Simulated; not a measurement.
# SiGe: an energy map of one atom

This session takes SiGe and sets out to map the energy of atom 1 (Si) over a plane.

Program: an electronic-structure code. Level of theory: DFT r2SCAN, scalar-relativistic, plane waves, PAW. These are calculated values, not measurements.

1 further run of the same task is left out (set aside as unsound or not needed). Runs told in other sessions of the task aren't counted.

### Step 1. Starting point

The structure is hexagonal, space group P6_3mc (No. 186). Conventional cell: a = 3.904 Å, b = 3.904 Å, c = 6.454 Å, α = 90.00°, β = 90.00°, γ = 120.00°. Si (site symmetry 3m) has 4 Ge at 2.40 to 2.41 Å in its first shell of neighbours. Around Ge (site symmetry 3m) lie 4 Si at 2.40 to 2.41 Å.

Structure file:

```xyz
4
Lattice="3.9044 0.0000 0.0000 -1.9522 3.3813 0.0000 0.0000 0.0000 6.4537" Properties=species:S:1:pos:R:3 pbc="T T T"
Si    1.9522    1.1271    5.6435
Si    0.0000    2.2542    2.4167
Ge    1.9522    1.1271    3.2303
Ge    0.0000    2.2542    0.0034
```

It goes back to an entry of the Materials Project, which need not be the stable form.

This cell was relaxed beforehand with the same method: volume 21.30 Å³/atom, gap on the mesh 0.66 eV.

### Step 2. The reference cell

The reference gives a free energy of -9883.8355 eV, pressure 0.00 GPa, largest force 0.001 eV/Å and gap on the mesh 0.66 eV. It was computed beforehand with the settings of the runs below.

### Step 3. Setting up an energy map of one atom

Atom 1 (Si) is moved by p along (1.000, 0.000, 0.000) and q along (0.000, 1.000, 0.000) (Å), all else fixed; its images in the other cells move with it. Points alike by symmetry are run once.

### Step 4. p = -0.600, q = -0.600

The input, input.yaml:

```yaml
crystal:
  lattice:
    - [3.9043776423, 0.0, 0.0]
    - [-1.9521888212, 3.3812902242, 0.0]
    - [0.0, 0.0, 6.4536796691]
  atoms:
    - { symbol: Si, position: [0.4242694786, 0.1558862761, 0.8744661518] }
    - { symbol: Si, position: [0.3333333333, 0.6666666667, 0.3744661518] }
    - { symbol: Ge, position: [0.6666666667, 0.3333333333, 0.5005328482] }
    - { symbol: Ge, position: [0.3333333333, 0.6666666667, 0.0005328482] }
basis:
  ecutwfc: 500
kpoints:
  mp_grid: { grid: [12, 12, 4] }
hamiltonian:
  xc: r2scan
scf:
  occupations: { method: gaussian, width: 0.05 }
output:
  forces: true
  stress: true
  eigenvalues: true
```

Launch:

```
$ dft run input.yaml --threads 2 --pin off --max-ram 5120MiB --backend cpu --events-out ev --progress --plain --runs-dir out
```

Log (excerpt; [...] marks lines left out):

```text
Warning: RAYON_NUM_THREADS=2 ignored (pool sized by the plan → 2); use --threads N
[...]
Pseudopotentials: kind: paw
Pseudopotential: Si, paw, valence charge 4, recommended cutoff 500 eV (meta_gga), Si.paw
Pseudopotential: Ge, paw, valence charge 14, recommended cutoff 500 eV (meta_gga), Ge.paw
Functional definition: r2SCAN
[...]
Crystal: 4 atoms, lattice volume = 85.200 Å³
Basis set: ecut = 500 eV, 2153 PW (Γ), exchange–correlation on 120×120×192 points (64 copies of the dense FFT grid, shifted against one another)
Bands: 22, of which v1, the nominal top of the filled ones, is band 18 counted from 1 (17 counted from 0)
Symmetry: 1 space group operations
Space group: P1 (ITA 1), of the structure as read, at distance tolerance 4.4e-5 Å
k-points: 292 of 576 (time reversal used)
[...]
SCF iter   1: F=—  HF=-9881.135709 eV  |F-HF|=—  |Δ(HF+E_count)|=         —  Δρ=6.45e-3  dr2=3.78e-2  dr2_τ=2.14e-2  ethr=1.77e-3  ⟨swp⟩=6.3  Hψ=32263  notcnv=0
[...]
SCF iter   9: F=-9881.150820 eV  HF=-9881.150820 eV  |F-HF|=4.94e-9  |Δ(HF+E_count)|=   1.59e-8  Δρ=2.49e-6  dr2=1.67e-8  dr2_τ=4.66e-11  ethr=2.78e-10  ⟨swp⟩=4.8  Hψ=21319  notcnv=0
[...]
SCF converged after 9 iterations
Free energy (F): -9881.150820 eV
[...]
E sigma→0 (E₀):  -9881.150419 eV
Entropy (-TS):   -0.000803 eV (-0.201 meV/atom)
Fermi energy:    7.682567 eV
[...]
--- Forces (eV/Å), atoms counted from 1 ---
  atom   1  Si    -1.19727798     7.54832404    -4.43779881
  atom   2  Si    -0.00936968     0.03862187    -0.07997186
  atom   3  Ge    -0.49056559    -0.56929283     0.60458541
  atom   4  Ge     1.69720693    -7.01765108     3.91318491
[...]
--- Stress (GPa, compression-positive) ---
        1.664792      -7.696771       4.308704
       -7.696771      18.816213      -7.775774
        4.308704      -7.775775       2.098167
  P = ⅓ Tr σ = 7.5264 GPa (75.264 kbar)
--- Band table (eV; the first three rows and the last of 292) ---
  k-point 0: bands = ["-18.1401", "-18.0187", "-18.0003", "-17.9383", "-17.9226", "-17.6622", "-17.6608", "-17.6509", "-17.6329", "-17.6272", "-5.8382", "-3.7025", "-0.0783", "4.4171", "6.3528", "6.7774", "7.4922", "7.8127", "8.3188", "9.0950", "9.9828", "10.6215"]
[...]
```

Run time: 50 s. Hardware: 2 threads of Arm Neoverse V2, shared host; peak memory 0.88 GiB.

### Step 5. At p = -0.600, q = 0.000

input.yaml, as its differences from that of step 4:

```diff
@@ -6,3 +6,3 @@
   atoms:
-    - { symbol: Si, position: [0.4242694786, 0.1558862761, 0.8744661518] }
+    - { symbol: Si, position: [0.5129930073, 0.3333333333, 0.8744661518] }
     - { symbol: Si, position: [0.3333333333, 0.6666666667, 0.3744661518] }
```

Launch:

```
$ dft run input.yaml --threads 2 --pin off --max-ram 5120MiB --backend cpu --events-out ev --progress --plain --runs-dir out
```

Log (excerpt; [...] marks lines left out):

```text
[...]
SCF converged after 9 iterations
Free energy (F): -9881.569425 eV
[...]
E sigma→0 (E₀):  -9881.568990 eV
Entropy (-TS):   -0.000870 eV (-0.218 meV/atom)
Fermi energy:    7.706121 eV
[...]
--- Forces (eV/Å), atoms counted from 1 ---
  atom   1  Si     7.66653656    -5.01576813    -3.71912374
  atom   2  Si     0.04653681    -0.03729130    -0.06200653
  atom   3  Ge    -0.54065853     0.05507134     0.35995186
  atom   4  Ge    -7.17241042     4.99798251     3.42117711
[...]
--- Stress (GPa, compression-positive) ---
       11.104060     -11.510634      -7.843566
      -11.510634       6.969417       6.741270
       -7.843566       6.741270       2.372059
  P = ⅓ Tr σ = 6.8152 GPa (68.152 kbar)
--- Band table (eV; the first three rows and the last of 292) ---
  k-point 0: bands = ["-18.0474", "-17.9197", "-17.9112", "-17.8379", "-17.8299", "-17.6812", "-17.6782", "-17.6717", "-17.6501", "-17.6457", "-5.8211", "-3.6684", "-0.1652", "4.8668", "6.3593", "6.6436", "7.5710", "7.9671", "8.4014", "9.2241", "9.5905", "10.0303"]
[...]
```

Run time: 50 s. Hardware: 2 threads of Arm Neoverse V2, shared host; peak memory 0.88 GiB.

### Step 6. At p = -0.600, q = 0.600

input.yaml, as its differences from that of step 5:

```diff
@@ -6,3 +6,3 @@
   atoms:
-    - { symbol: Si, position: [0.5129930073, 0.3333333333, 0.8744661518] }
+    - { symbol: Si, position: [0.6017165359, 0.5107803906, 0.8744661518] }
     - { symbol: Si, position: [0.3333333333, 0.6666666667, 0.3744661518] }
```

Launch:

```
$ dft run input.yaml --threads 2 --pin off --max-ram 5120MiB --backend cpu --events-out ev --progress --plain --runs-dir out
```

Log (excerpt; [...] marks lines left out):

```text
Warning: RAYON_NUM_THREADS=2 ignored (pool sized by the plan → 2); use --threads N
[...]
Pseudopotentials: kind: paw
Pseudopotential: Si, paw, valence charge 4, recommended cutoff 500 eV (meta_gga), Si.paw
Pseudopotential: Ge, paw, valence charge 14, recommended cutoff 500 eV (meta_gga), Ge.paw
Functional definition: r2SCAN
[...]
Crystal: 4 atoms, lattice volume = 85.200 Å³
Basis set: ecut = 500 eV, 2153 PW (Γ), exchange–correlation on 120×120×192 points (64 copies of the dense FFT grid, shifted against one another)
Bands: 22, of which v1, the nominal top of the filled ones, is band 18 counted from 1 (17 counted from 0)
Symmetry: 1 space group operations
Space group: P1 (ITA 1), of the structure as read, at distance tolerance 4.4e-5 Å
k-points: 292 of 576 (time reversal used)
[...]
SCF iter   1: F=—  HF=-9876.761439 eV  |F-HF|=—  |Δ(HF+E_count)|=         —  Δρ=7.01e-3  dr2=5.12e-2  dr2_τ=4.44e-2  ethr=1.77e-3  ⟨swp⟩=6.3  Hψ=32554  notcnv=0
[...]
SCF iter   9: F=-9876.771971 eV  HF=-9876.771971 eV  |F-HF|=1.56e-9  |Δ(HF+E_count)|=   8.83e-8  Δρ=3.43e-6  dr2=1.88e-8  dr2_τ=1.04e-10  ethr=2.78e-10  ⟨swp⟩=5.6  Hψ=26528  notcnv=0
[...]
SCF converged after 9 iterations
Free energy (F): -9876.771971 eV
[...]
E sigma→0 (E₀):  -9876.771530 eV
Entropy (-TS):   -0.000881 eV (-0.220 meV/atom)
Fermi energy:    7.267437 eV
[...]
--- Forces (eV/Å), atoms counted from 1 ---
  atom   1  Si    22.04977197    -8.67706123   -12.70573409
  atom   2  Si    -0.00564078     0.03893500    -0.10809804
  atom   3  Ge    -0.55814260     0.50369847     0.55058522
  atom   4  Ge   -21.48599733     8.13442800    12.26324528
[...]
--- Stress (GPa, compression-positive) ---
       47.293367     -19.768950     -29.408688
      -19.768950       7.234029      10.154446
      -29.408690      10.154447      14.191117
  P = ⅓ Tr σ = 22.9062 GPa (229.062 kbar)
--- Band table (eV; the first three rows and the last of 292) ---
[... band rows left out ...]
[...]
```

Wall time 53 s (2 threads of Arm Neoverse V2, shared host); peak memory 0.88 GiB.

### Step 7. p = 0.000, q = -0.600

input.yaml, as its differences from that of step 6:

```diff
@@ -6,3 +6,3 @@
   atoms:
-    - { symbol: Si, position: [0.6017165359, 0.5107803906, 0.8744661518] }
+    - { symbol: Si, position: [0.577943138, 0.1558862761, 0.8744661518] }
     - { symbol: Si, position: [0.3333333333, 0.6666666667, 0.3744661518] }
```

Launch:

```
$ dft run input.yaml --threads 2 --pin off --max-ram 5120MiB --backend cpu --events-out ev --progress --plain --runs-dir out
```

Log (excerpt; [...] marks lines left out):

```text
[...]
SCF converged after 9 iterations
Free energy (F): -9880.501695 eV
[...]
E sigma→0 (E₀):  -9880.501182 eV
Entropy (-TS):   -0.001025 eV (-0.256 meV/atom)
Fermi energy:    7.526119 eV
[...]
--- Forces (eV/Å), atoms counted from 1 ---
  atom   1  Si    -0.00000000    13.60583567    -5.53596252
  atom   2  Si    -0.00000000     0.06487103    -0.07878539
  atom   3  Ge     0.00000000    -0.56600039     0.33352247
  atom   4  Ge     0.00000000   -13.10469522     5.28122060
[...]
--- Stress (GPa, compression-positive) ---
       -3.577408      -0.000000       0.000000
       -0.000000      30.455517     -16.255298
        0.000000     -16.255299       5.125510
  P = ⅓ Tr σ = 10.6679 GPa (106.679 kbar)
--- Band table (eV; the first three rows and the last of 164) ---
  k-point 0: bands = ["-18.2162", "-18.0241", "-18.0191", "-17.8843", "-17.8760", "-17.7565", "-17.7509", "-17.7490", "-17.7238", "-17.7221", "-5.8916", "-3.7622", "-0.2031", "5.1035", "6.3073", "6.4289", "7.8219", "8.0170", "8.1175", "9.1852", "9.3012", "9.8557"]
[...]
```

It took 29 s on 2 threads of Arm Neoverse V2, shared host; peak memory 0.67 GiB.

### Step 8. At p = 0.000, q = 0.600

input.yaml, as its differences from that of step 7:

```diff
@@ -6,3 +6,3 @@
   atoms:
-    - { symbol: Si, position: [0.577943138, 0.1558862761, 0.8744661518] }
+    - { symbol: Si, position: [0.7553901953, 0.5107803906, 0.8744661518] }
     - { symbol: Si, position: [0.3333333333, 0.6666666667, 0.3744661518] }
```

Launch:

```
$ dft run input.yaml --threads 2 --pin off --max-ram 5120MiB --backend cpu --events-out ev --progress --plain --runs-dir out
```

Log (excerpt; [...] marks lines left out):

```text
Warning: RAYON_NUM_THREADS=2 ignored (pool sized by the plan → 2); use --threads N
[...]
Pseudopotentials: kind: paw
Pseudopotential: Si, paw, valence charge 4, recommended cutoff 500 eV (meta_gga), Si.paw
Pseudopotential: Ge, paw, valence charge 14, recommended cutoff 500 eV (meta_gga), Ge.paw
Functional definition: r2SCAN
[...]
Crystal: 4 atoms, lattice volume = 85.200 Å³
Basis set: ecut = 500 eV, 2153 PW (Γ), exchange–correlation on 120×120×192 points (64 copies of the dense FFT grid, shifted against one another)
Bands: 22, of which v1, the nominal top of the filled ones, is band 18 counted from 1 (17 counted from 0)
Symmetry: 2 space group operations
Space group: Cm (ITA 8), of the structure as read, at distance tolerance 4.4e-5 Å
k-points: 164 of 576 (time reversal used)
[...]
SCF iter   1: F=—  HF=-9882.493509 eV  |F-HF|=—  |Δ(HF+E_count)|=         —  Δρ=6.19e-3  dr2=3.19e-2  dr2_τ=1.69e-2  ethr=1.77e-3  ⟨swp⟩=6.2  Hψ=17956  notcnv=0
[...]
SCF iter   9: F=-9882.508210 eV  HF=-9882.508210 eV  |F-HF|=1.84e-9  |Δ(HF+E_count)|=   2.61e-9  Δρ=2.01e-6  dr2=9.54e-9  dr2_τ=2.90e-11  ethr=2.78e-10  ⟨swp⟩=4.2  Hψ=11660  notcnv=0
[...]
SCF converged after 9 iterations
Free energy (F): -9882.508210 eV
[...]
E sigma→0 (E₀):  -9882.507882 eV
Entropy (-TS):   -0.000656 eV (-0.164 meV/atom)
Fermi energy:    7.979436 eV
[...]
--- Forces (eV/Å), atoms counted from 1 ---
  atom   1  Si     0.00000000    -2.99362368    -2.13086561
  atom   2  Si     0.00000000    -0.03449950    -0.03962917
  atom   3  Ge    -0.00000000     0.50441295     0.37664165
  atom   4  Ge    -0.00000000     2.52371222     1.79385388
[...]
--- Stress (GPa, compression-positive) ---
       11.792940       0.000000      -0.000000
        0.000000      -2.098737       1.354118
       -0.000000       1.354118      -0.013184
  P = ⅓ Tr σ = 3.2270 GPa (32.270 kbar)
--- Band table (eV; the first three rows and the last of 164) ---
[... band rows left out ...]
[...]
```

Run time: 29 s. Hardware: 2 threads of Arm Neoverse V2, shared host; peak memory 0.67 GiB.

### Step 9. p = -0.600, q = -0.300

input.yaml, as its differences from that of step 8:

```diff
@@ -6,3 +6,3 @@
   atoms:
-    - { symbol: Si, position: [0.7553901953, 0.5107803906, 0.8744661518] }
+    - { symbol: Si, position: [0.4686312429, 0.2446098047, 0.8744661518] }
     - { symbol: Si, position: [0.3333333333, 0.6666666667, 0.3744661518] }
```

Launch:

```
$ dft run input.yaml --threads 2 --pin off --max-ram 5120MiB --backend cpu --events-out ev --progress --plain --runs-dir out
```

Log (excerpt; [...] marks lines left out):

```text
[...]
SCF converged after 8 iterations
Free energy (F): -9882.281559 eV
[...]
E sigma→0 (E₀):  -9882.281104 eV
Entropy (-TS):   -0.000911 eV (-0.228 meV/atom)
Fermi energy:    7.917432 eV
[...]
--- Forces (eV/Å), atoms counted from 1 ---
  atom   1  Si     3.04831656     0.47687367    -2.52028656
  atom   2  Si     0.03307300    -0.00021948    -0.04436052
  atom   3  Ge    -0.52044060    -0.23684658     0.44990736
  atom   4  Ge    -2.56093187    -0.23979584     2.11471624
[...]
--- Stress (GPa, compression-positive) ---
        2.686530      -6.964817      -1.466919
       -6.964817       8.567938       0.683100
       -1.466919       0.683101       0.064002
  P = ⅓ Tr σ = 3.7728 GPa (37.728 kbar)
--- Band table (eV; the first three rows and the last of 292) ---
  k-point 0: bands = ["-17.9371", "-17.8997", "-17.8622", "-17.8547", "-17.8393", "-17.6165", "-17.6161", "-17.6056", "-17.5868", "-17.5812", "-5.7655", "-3.5952", "-0.1129", "4.5066", "6.4215", "6.9208", "7.2427", "8.0015", "8.5581", "9.2521", "10.1053", "10.2846"]
[...]
```

It took 50 s on 2 threads of Arm Neoverse V2, shared host; peak memory 0.88 GiB.

### Step 10. Point p = -0.600, q = 0.300

input.yaml, as its differences from that of step 9:

```diff
@@ -6,3 +6,3 @@
   atoms:
-    - { symbol: Si, position: [0.4686312429, 0.2446098047, 0.8744661518] }
+    - { symbol: Si, position: [0.5573547716, 0.422056862, 0.8744661518] }
     - { symbol: Si, position: [0.3333333333, 0.6666666667, 0.3744661518] }
```

Launch:

```
$ dft run input.yaml --threads 2 --pin off --max-ram 5120MiB --backend cpu --events-out ev --progress --plain --runs-dir out
```

Log (excerpt; [...] marks lines left out):

```text
Warning: RAYON_NUM_THREADS=2 ignored (pool sized by the plan → 2); use --threads N
[...]
Pseudopotentials: kind: paw
Pseudopotential: Si, paw, valence charge 4, recommended cutoff 500 eV (meta_gga), Si.paw
Pseudopotential: Ge, paw, valence charge 14, recommended cutoff 500 eV (meta_gga), Ge.paw
Functional definition: r2SCAN
[...]
Crystal: 4 atoms, lattice volume = 85.200 Å³
Basis set: ecut = 500 eV, 2153 PW (Γ), exchange–correlation on 120×120×192 points (64 copies of the dense FFT grid, shifted against one another)
Bands: 22, of which v1, the nominal top of the filled ones, is band 18 counted from 1 (17 counted from 0)
Symmetry: 1 space group operations
Space group: P1 (ITA 1), of the structure as read, at distance tolerance 4.4e-5 Å
k-points: 292 of 576 (time reversal used)
[...]
SCF iter   1: F=—  HF=-9879.450234 eV  |F-HF|=—  |Δ(HF+E_count)|=         —  Δρ=6.08e-3  dr2=3.94e-2  dr2_τ=3.03e-2  ethr=1.77e-3  ⟨swp⟩=6.2  Hψ=32205  notcnv=0
[...]
SCF iter   9: F=-9879.461146 eV  HF=-9879.461146 eV  |F-HF|=3.17e-9  |Δ(HF+E_count)|=   5.26e-8  Δρ=2.77e-6  dr2=1.17e-8  dr2_τ=7.16e-11  ethr=2.78e-10  ⟨swp⟩=5.1  Hψ=24636  notcnv=0
[...]
SCF converged after 9 iterations
Free energy (F): -9879.461146 eV
[...]
E sigma→0 (E₀):  -9879.460667 eV
Entropy (-TS):   -0.000958 eV (-0.240 meV/atom)
Fermi energy:    7.420804 eV
[...]
--- Forces (eV/Å), atoms counted from 1 ---
  atom   1  Si    14.15356179    -8.58945852    -7.45016780
  atom   2  Si     0.04006098    -0.02830701    -0.08866056
  atom   3  Ge    -0.55456699     0.28810254     0.39658139
  atom   4  Ge   -13.63904562     8.32965730     7.14223992
[...]
--- Stress (GPa, compression-positive) ---
       27.117687     -18.399743     -17.362021
      -18.399743       7.788301      10.787398
      -17.362021      10.787398       7.450521
  P = ⅓ Tr σ = 14.1188 GPa (141.188 kbar)
--- Band table (eV; the first three rows and the last of 292) ---
[... band rows left out ...]
[...]
```

It took 51 s on 2 threads of Arm Neoverse V2, shared host; peak memory 0.88 GiB.

### Step 11. At p = -0.300, q = -0.600

input.yaml, as its differences from that of step 10:

```diff
@@ -6,3 +6,3 @@
   atoms:
-    - { symbol: Si, position: [0.5573547716, 0.422056862, 0.8744661518] }
+    - { symbol: Si, position: [0.5011063083, 0.1558862761, 0.8744661518] }
     - { symbol: Si, position: [0.3333333333, 0.6666666667, 0.3744661518] }
```

Launch:

```
$ dft run input.yaml --threads 2 --pin off --max-ram 5120MiB --backend cpu --events-out ev --progress --plain --runs-dir out
```

Log (excerpt; [...] marks lines left out):

```text
[...]
SCF converged after 9 iterations
Free energy (F): -9880.729663 eV
[...]
E sigma→0 (E₀):  -9880.729137 eV
Entropy (-TS):   -0.001052 eV (-0.263 meV/atom)
Fermi energy:    7.596148 eV
[...]
--- Forces (eV/Å), atoms counted from 1 ---
  atom   1  Si    -1.33321983    11.81435402    -5.18304262
  atom   2  Si    -0.01624984     0.05241012    -0.07648426
  atom   3  Ge    -0.22057427    -0.56751151     0.42329082
  atom   4  Ge     1.57004108   -11.29924774     4.83623364
[...]
--- Stress (GPa, compression-positive) ---
       -1.655919      -4.826885       3.078377
       -4.826885      26.625349     -13.747929
        3.078377     -13.747929       4.065524
  P = ⅓ Tr σ = 9.6783 GPa (96.783 kbar)
--- Band table (eV; the first three rows and the last of 292) ---
  k-point 0: bands = ["-18.1908", "-18.0202", "-18.0100", "-17.8970", "-17.8879", "-17.7265", "-17.7232", "-17.7171", "-17.6955", "-17.6917", "-5.8741", "-3.7418", "-0.1682", "4.8727", "6.3223", "6.5634", "7.6763", "7.8505", "8.2109", "9.1589", "9.7285", "10.0115"]
[...]
```

Run time: 52 s. Hardware: 2 threads of Arm Neoverse V2, shared host; peak memory 0.88 GiB.

### Step 12. p = -0.300, q = 0.000

input.yaml, as its differences from that of step 11:

```diff
@@ -6,3 +6,3 @@
   atoms:
-    - { symbol: Si, position: [0.5011063083, 0.1558862761, 0.8744661518] }
+    - { symbol: Si, position: [0.589829837, 0.3333333333, 0.8744661518] }
     - { symbol: Si, position: [0.3333333333, 0.6666666667, 0.3744661518] }
```

Launch:

```
$ dft run input.yaml --threads 2 --pin off --max-ram 5120MiB --backend cpu --events-out ev --progress --plain --runs-dir out
```

Log (excerpt; [...] marks lines left out):

```text
[...]
SCF converged after 8 iterations
Free energy (F): -9883.269709 eV
[...]
E sigma→0 (E₀):  -9883.269484 eV
Entropy (-TS):   -0.000450 eV (-0.113 meV/atom)
Fermi energy:    7.953113 eV
[...]
--- Forces (eV/Å), atoms counted from 1 ---
  atom   1  Si     3.75198848    -1.17265370    -0.87288706
  atom   2  Si     0.04418870    -0.00527714    -0.02590816
  atom   3  Ge    -0.25587994     0.01419763     0.10936564
  atom   4  Ge    -3.54029226     1.16373410     0.78941181
[...]
--- Stress (GPa, compression-positive) ---
        2.753922      -4.773972      -3.545877
       -4.773972       1.574153       1.478358
       -3.545877       1.478358       0.331100
  P = ⅓ Tr σ = 1.5531 GPa (15.531 kbar)
--- Band table (eV; the first three rows and the last of 292) ---
  k-point 0: bands = ["-17.7055", "-17.6647", "-17.6571", "-17.6325", "-17.6309", "-17.6060", "-17.6024", "-17.5986", "-17.5723", "-17.5700", "-5.6733", "-3.4566", "-0.1791", "5.3262", "6.2744", "6.9087", "7.4251", "8.2121", "8.5235", "9.1216", "9.4392", "10.1597"]
[...]
```

Wall time 46 s (2 threads of Arm Neoverse V2, shared host); peak memory 0.88 GiB.

(Continued in part 2 of 2.)
